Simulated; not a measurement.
# AsP: a listed cell, distorted in several ways, part 2 of 2

How do energy, forces, pressure and gap of AsP change under moves of single atoms, further strains and shifts, swapped elements, distortions that keep the symmetry, other functionals? Each case is one self-consistent run.

DFT PBE, scalar-relativistic, plane waves, PAW. Earlier steps stand in the parts before.

## (6) Functional and cell changed: r2SCAN

Against the listed cell: strain xx, yy, zz, yz, xz, xy = +4.3, +4.3, +2.8, +0.0, +0.0, +0.0 %; atoms moved by 0.10 Å root mean square, at most 0.10 Å.

Input file input.yaml:

```yaml
crystal:
  lattice:
    - [1.9219391061, 1.1096320602, 3.4195433681]
    - [-1.9219391061, 1.1096320602, 3.4195433681]
    - [0.0, -2.2192641205, 3.419543368]
  atoms:
    - { symbol: P, position: [0.7825442211, 0.7825442211, 0.7825442211] }
    - { symbol: As, position: [0.2174557789, 0.2174557789, 0.2174557789] }
basis:
  ecutwfc: 500
kpoints:
  mp_grid: { grid: [15, 15, 15] }
hamiltonian:
  xc: r2scan
scf:
  occupations: { method: gaussian, width: 0.1 }
output:
  forces: true
  stress: true
  eigenvalues: true
```

What it wrote, cut to the lines that bear on the results:

```text
Warning: RAYON_NUM_THREADS=1 ignored (pool sized by the plan → 1); use --threads N
[...]
Pseudopotentials: kind: paw
Pseudopotential: P, paw, valence charge 5, recommended cutoff 500 eV (meta_gga), P.paw
Pseudopotential: As, paw, valence charge 15, recommended cutoff 500 eV (meta_gga), As.paw
Functional definition: r2SCAN
[...]
Crystal: 2 atoms, lattice volume = 43.756 Å³
Basis set: ecut = 500 eV, 1105 PW (Γ), exchange–correlation on 120×120×120 points (64 copies of the dense FFT grid, shifted against one another)
Bands: 14, of which v1, the nominal top of the filled ones, is band 10 counted from 1 (9 counted from 0)
Symmetry: 6 space group operations
Space group: R3m (ITA 160), of the structure as read, at distance tolerance 3.5e-5 Å
k-points: 344 of 3375 (time reversal used)
[...]
SCF iter   1: F=—  HF=-5623.361871 eV  |F-HF|=—  |Δ(HF+E_count)|=         —  Δρ=5.08e-3  dr2=1.82e-2  dr2_τ=3.69e-3  ethr=1.77e-3  ⟨swp⟩=5.8  Hψ=28436  notcnv=0
[...]
SCF iter   7: F=-5623.363235 eV  HF=-5623.363235 eV  |F-HF|=2.67e-9  |Δ(HF+E_count)|=   1.57e-7  Δρ=3.64e-6  dr2=5.37e-9  dr2_τ=8.18e-11  ethr=5.00e-10  ⟨swp⟩=7.0  Hψ=23206  notcnv=0
[...]
SCF converged after 7 iterations
Free energy (F): -5623.363235 eV
[...]
E sigma→0 (E₀):  -5623.362855 eV
Entropy (-TS):   -0.000761 eV (-0.380 meV/atom)
Fermi energy:    8.155883 eV
[...]
--- Forces (eV/Å), atoms counted from 1 ---
  atom   1  P      0.00000000     0.00000000    -0.81872283
  atom   2  As     0.00000000    -0.00000000     0.81871605
[...]
--- Stress (GPa, compression-positive) ---
       -7.597692       0.000000      -0.000000
        0.000000      -7.597692      -0.000000
       -0.000000      -0.000000       0.648347
  P = ⅓ Tr σ = -4.8490 GPa (-48.490 kbar)
--- Band table (eV; the first three rows and the last of 344) ---
  k-point 0: bands = ["-29.0423", "-29.0423", "-28.9941", "-28.9941", "-28.9776", "-7.0797", "2.8223", "5.3108", "5.3108", "6.5932", "8.8284", "10.6808", "10.6808", "15.2982"]
[...]
```

Run time: 44 s. Hardware: 1 thread of an Arm CPU, shared host; peak memory 0.68 GiB.

## (7) A single atom displaced

The change: atom 1 (P) moved by 0.04 Å.

Input file input.yaml:

```yaml
crystal:
  lattice:
    - [1.8426322155, 1.0638442056, 3.3262746275]
    - [-1.8426322155, 1.0638442056, 3.3262746275]
    - [0.0, -2.1276884113, 3.3262746275]
  atoms:
    - { symbol: P, position: [0.7770325495, 0.7770325495, 0.7770325495] }
    - { symbol: As, position: [0.227477, 0.227477, 0.227477] }
basis:
  ecutwfc: 420
kpoints:
  mp_grid: { grid: [15, 15, 15] }
hamiltonian:
  xc: pbe
scf:
  occupations: { method: gaussian, width: 0.1 }
output:
  forces: true
  stress: true
  eigenvalues: true
```

What it wrote, cut to the lines that bear on the results:

```text
Warning: RAYON_NUM_THREADS=1 ignored (pool sized by the plan → 1); use --threads N
[...]
Pseudopotentials: kind: paw
Pseudopotential: P, paw, valence charge 5, recommended cutoff 420 eV (normal), P.paw
Pseudopotential: As, paw, valence charge 15, recommended cutoff 420 eV (normal), As.paw
Functional definition: PBE
[...]
Crystal: 2 atoms, lattice volume = 39.122 Å³
Basis set: ecut = 420 eV, 773 PW (Γ), exchange–correlation on 54×54×54 points (8 copies of the dense FFT grid, shifted against one another)
Bands: 14, of which v1, the nominal top of the filled ones, is band 10 counted from 1 (9 counted from 0)
Symmetry: 6 space group operations
Space group: R3m (ITA 160), of the structure as read, at distance tolerance 3.4e-5 Å
k-points: 344 of 3375 (time reversal used)
[...]
SCF iter   1: F=—  HF=-5611.679239 eV  |F-HF|=—  |Δ(HF+E_count)|=         —  Δρ=1.83e-3  dr2=1.32e-3  ethr=1.77e-3  ⟨swp⟩=5.9  Hψ=28727  notcnv=0
[...]
SCF iter   7: F=-5611.678510 eV  HF=-5611.678510 eV  |F-HF|=9.60e-9  |Δ(HF+E_count)|=   5.40e-8  Δρ=8.27e-6  dr2=3.38e-8  ethr=5.00e-10  ⟨swp⟩=6.8  Hψ=23849  notcnv=0
[...]
SCF converged after 7 iterations
Free energy (F): -5611.678510 eV
[...]
E sigma→0 (E₀):  -5611.678234 eV
Entropy (-TS):   -0.000554 eV (-0.277 meV/atom)
Fermi energy:    9.924629 eV
[...]
--- Forces (eV/Å), atoms counted from 1 ---
  atom   1  P     -0.00000000     0.00000000    -0.37741999
  atom   2  As     0.00000000    -0.00000000     0.37741669
[...]
--- Stress (GPa, compression-positive) ---
        0.228911       0.000000      -0.000000
        0.000000       0.228911      -0.000000
       -0.000000      -0.000000       2.023396
  P = ⅓ Tr σ = 0.8271 GPa (8.271 kbar)
--- Band table (eV; the first three rows and the last of 344) ---
  k-point 0: bands = ["-26.5885", "-26.5885", "-26.5564", "-26.5564", "-26.5457", "-5.4054", "5.0180", "7.4340", "7.4340", "7.5148", "11.2762", "12.6640", "12.6640", "16.2902"]
[...]
```

It took 21 s on 1 thread of an Arm CPU, shared host; peak memory 0.48 GiB.

Sizes of the forces (eV/Å): P1 0.38, As2 0.38.

## (8) A distortion of lower symmetry

Against the listed cell: strain xx, yy, zz, yz, xz, xy = +1.5, +1.6, +7.6, +0.0, +0.0, +0.0 %; atoms moved by 0.03 Å root mean square, at most 0.03 Å.

Input file input.yaml:

```yaml
crystal:
  lattice:
    - [1.8707692094, 1.0804676255, 3.5783518456]
    - [-1.8707692094, 1.0804676255, 3.5783518456]
    - [0.0, -2.1636295336, 3.5792135593]
  atoms:
    - { symbol: P, position: [0.7761807482, 0.7761807482, 0.7741307686] }
    - { symbol: As, position: [0.2238192518, 0.2238192518, 0.2258692314] }
basis:
  ecutwfc: 420
kpoints:
  mp_grid: { grid: [15, 15, 15] }
hamiltonian:
  xc: pbe
scf:
  occupations: { method: gaussian, width: 0.1 }
output:
  forces: true
  stress: true
  eigenvalues: true
```

What it wrote, cut to the lines that bear on the results:

```text
Warning: RAYON_NUM_THREADS=1 ignored (pool sized by the plan → 1); use --threads N
[...]
Pseudopotentials: kind: paw
Pseudopotential: P, paw, valence charge 5, recommended cutoff 420 eV (normal), P.paw
Pseudopotential: As, paw, valence charge 15, recommended cutoff 420 eV (normal), As.paw
Functional definition: PBE
[...]
Crystal: 2 atoms, lattice volume = 43.437 Å³
Basis set: ecut = 420 eV, 833 PW (Γ), exchange–correlation on 60×60×60 points (8 copies of the dense FFT grid, shifted against one another)
Bands: 14, of which v1, the nominal top of the filled ones, is band 10 counted from 1 (9 counted from 0)
Symmetry: 2 space group operations
Space group: Cm (ITA 8), of the structure as read, at distance tolerance 3.5e-5 Å
k-points: 904 of 3375 (time reversal used)
[...]
SCF iter   1: F=—  HF=-5611.636975 eV  |F-HF|=—  |Δ(HF+E_count)|=         —  Δρ=1.88e-3  dr2=1.45e-3  ethr=1.77e-3  ⟨swp⟩=5.9  Hψ=74955  notcnv=0
[...]
SCF iter   7: F=-5611.636567 eV  HF=-5611.636567 eV  |F-HF|=6.45e-10  |Δ(HF+E_count)|=   1.87e-7  Δρ=7.63e-6  dr2=3.44e-8  ethr=5.00e-10  ⟨swp⟩=7.0  Hψ=65936  notcnv=0
[...]
SCF converged after 7 iterations
Free energy (F): -5611.636567 eV
[...]
E sigma→0 (E₀):  -5611.636129 eV
Entropy (-TS):   -0.000876 eV (-0.438 meV/atom)
Fermi energy:    8.445862 eV
[...]
--- Forces (eV/Å), atoms counted from 1 ---
  atom   1  P     -0.00000000    -0.03833139     0.33537520
  atom   2  As     0.00000000     0.03833137    -0.33537244
[...]
--- Stress (GPa, compression-positive) ---
       -5.223350      -0.000000       0.000000
       -0.000000      -5.282461       0.194852
        0.000000       0.194852      -3.523241
  P = ⅓ Tr σ = -4.6764 GPa (-46.764 kbar)
--- Band table (eV; the first three rows and the last of 904) ---
  k-point 0: bands = ["-27.9756", "-27.9756", "-27.9458", "-27.9456", "-27.9361", "-6.0920", "2.7868", "5.9367", "6.2894", "6.3491", "9.7073", "10.9357", "11.0012", "15.1071"]
[...]
```

Run time: 55 s. Hardware: 1 thread of an Arm CPU, shared host; peak memory 0.85 GiB.

## (9) A change within the space group

The change: strain xx, yy, zz, yz, xz, xy = +0.1, +0.1, -1.4, +0.0, +0.0, +0.0 %; atoms moved by 0.15 Å root mean square, at most 0.15 Å.

Input file input.yaml:

```yaml
crystal:
  lattice:
    - [1.8451934743, 1.0653229491, 3.2810040298]
    - [-1.8451934743, 1.0653229491, 3.2810040298]
    - [0.0, -2.1306458982, 3.2810040298]
  atoms:
    - { symbol: P, position: [0.7875548316, 0.7875548316, 0.7875548316] }
    - { symbol: As, position: [0.2124451684, 0.2124451684, 0.2124451684] }
basis:
  ecutwfc: 420
kpoints:
  mp_grid: { grid: [15, 15, 15] }
hamiltonian:
  xc: pbe
scf:
  occupations: { method: gaussian, width: 0.1 }
output:
  forces: true
  stress: true
  eigenvalues: true
```

What it wrote, cut to the lines that bear on the results:

```text
Warning: RAYON_NUM_THREADS=1 ignored (pool sized by the plan → 1); use --threads N
[...]
Pseudopotentials: kind: paw
Pseudopotential: P, paw, valence charge 5, recommended cutoff 420 eV (normal), P.paw
Pseudopotential: As, paw, valence charge 15, recommended cutoff 420 eV (normal), As.paw
Functional definition: PBE
[...]
Crystal: 2 atoms, lattice volume = 38.697 Å³
Basis set: ecut = 420 eV, 767 PW (Γ), exchange–correlation on 54×54×54 points (8 copies of the dense FFT grid, shifted against one another)
Bands: 14, of which v1, the nominal top of the filled ones, is band 10 counted from 1 (9 counted from 0)
Symmetry: 6 space group operations
Space group: R3m (ITA 160), of the structure as read, at distance tolerance 3.4e-5 Å
k-points: 344 of 3375 (time reversal used)
[...]
SCF iter   1: F=—  HF=-5611.282810 eV  |F-HF|=—  |Δ(HF+E_count)|=         —  Δρ=2.67e-3  dr2=2.66e-3  ethr=1.77e-3  ⟨swp⟩=5.8  Hψ=29089  notcnv=0
[...]
SCF iter   7: F=-5611.281693 eV  HF=-5611.281693 eV  |F-HF|=3.19e-9  |Δ(HF+E_count)|=   1.00e-7  Δρ=5.86e-6  dr2=1.80e-8  ethr=5.00e-10  ⟨swp⟩=6.8  Hψ=24134  notcnv=0
[...]
SCF converged after 7 iterations
Free energy (F): -5611.281693 eV
[...]
E sigma→0 (E₀):  -5611.281005 eV
Entropy (-TS):   -0.001375 eV (-0.688 meV/atom)
Fermi energy:    10.031355 eV
[...]
--- Forces (eV/Å), atoms counted from 1 ---
  atom   1  P     -0.00000000    -0.00000000    -2.52151441
  atom   2  As     0.00000000     0.00000000     2.52149936
[...]
--- Stress (GPa, compression-positive) ---
        9.308072       0.000000       0.000000
        0.000000       9.308072      -0.000000
        0.000000       0.000000       7.983474
  P = ⅓ Tr σ = 8.8665 GPa (88.665 kbar)
--- Band table (eV; the first three rows and the last of 344) ---
  k-point 0: bands = ["-26.5206", "-26.5206", "-26.4609", "-26.4609", "-26.4437", "-5.7551", "5.6177", "6.7936", "6.7936", "8.6661", "10.1735", "12.2887", "12.2887", "16.9229"]
[...]
```

Run time: 20 s. Hardware: 1 thread of an Arm CPU, shared host; peak memory 0.48 GiB.

## (10) Summary of results

What follows sums up all 2 parts.

```
step                                               case  energy (meV/atom)  pressure (GPa)  largest force (eV/Å)  gap on the mesh (eV)
                               listed cell, run earlier                  0            -0.3                  0.01                  0.00
   3  substitution of an element, cell strained: P → Sb                n/a             1.6                  0.77                  0.00
   4                    a change within the space group             +656.1            23.8                  3.38                  0.00
   5               a distortion that keeps the symmetry             +110.0            -0.3                  1.30                  0.00
   6                functional and cell changed: r2SCAN                n/a            -4.8                  0.82                  0.00
   7                            a single atom displaced               +4.1             0.8                  0.38                  0.00
   8                     a distortion of lower symmetry              +25.1            -4.7                  0.34                  0.00
   9                    a change within the space group             +202.7             8.9                  2.52                  0.00
```

Energies are counted from the listed cell, with the smearing taken to zero. Other atoms or functionals have another zero of energy (n/a). A gap of 0.00 means none on the mesh at this level.

**Reading.** At the listed geometry the pressure is -0.3 GPa and the largest force 0.01 eV/Å: close to this functional's equilibrium. The comparable points lie above the listed cell. The costliest is step 4, at 656 meV/atom. Among the distorted cells of the listed formula and level the largest force, 3.38 eV/Å, comes in step 4, shared by 2 atoms. The distorted cells of the listed formula and level show no gap on the mesh. The runs treat Sb without spin-orbit coupling.
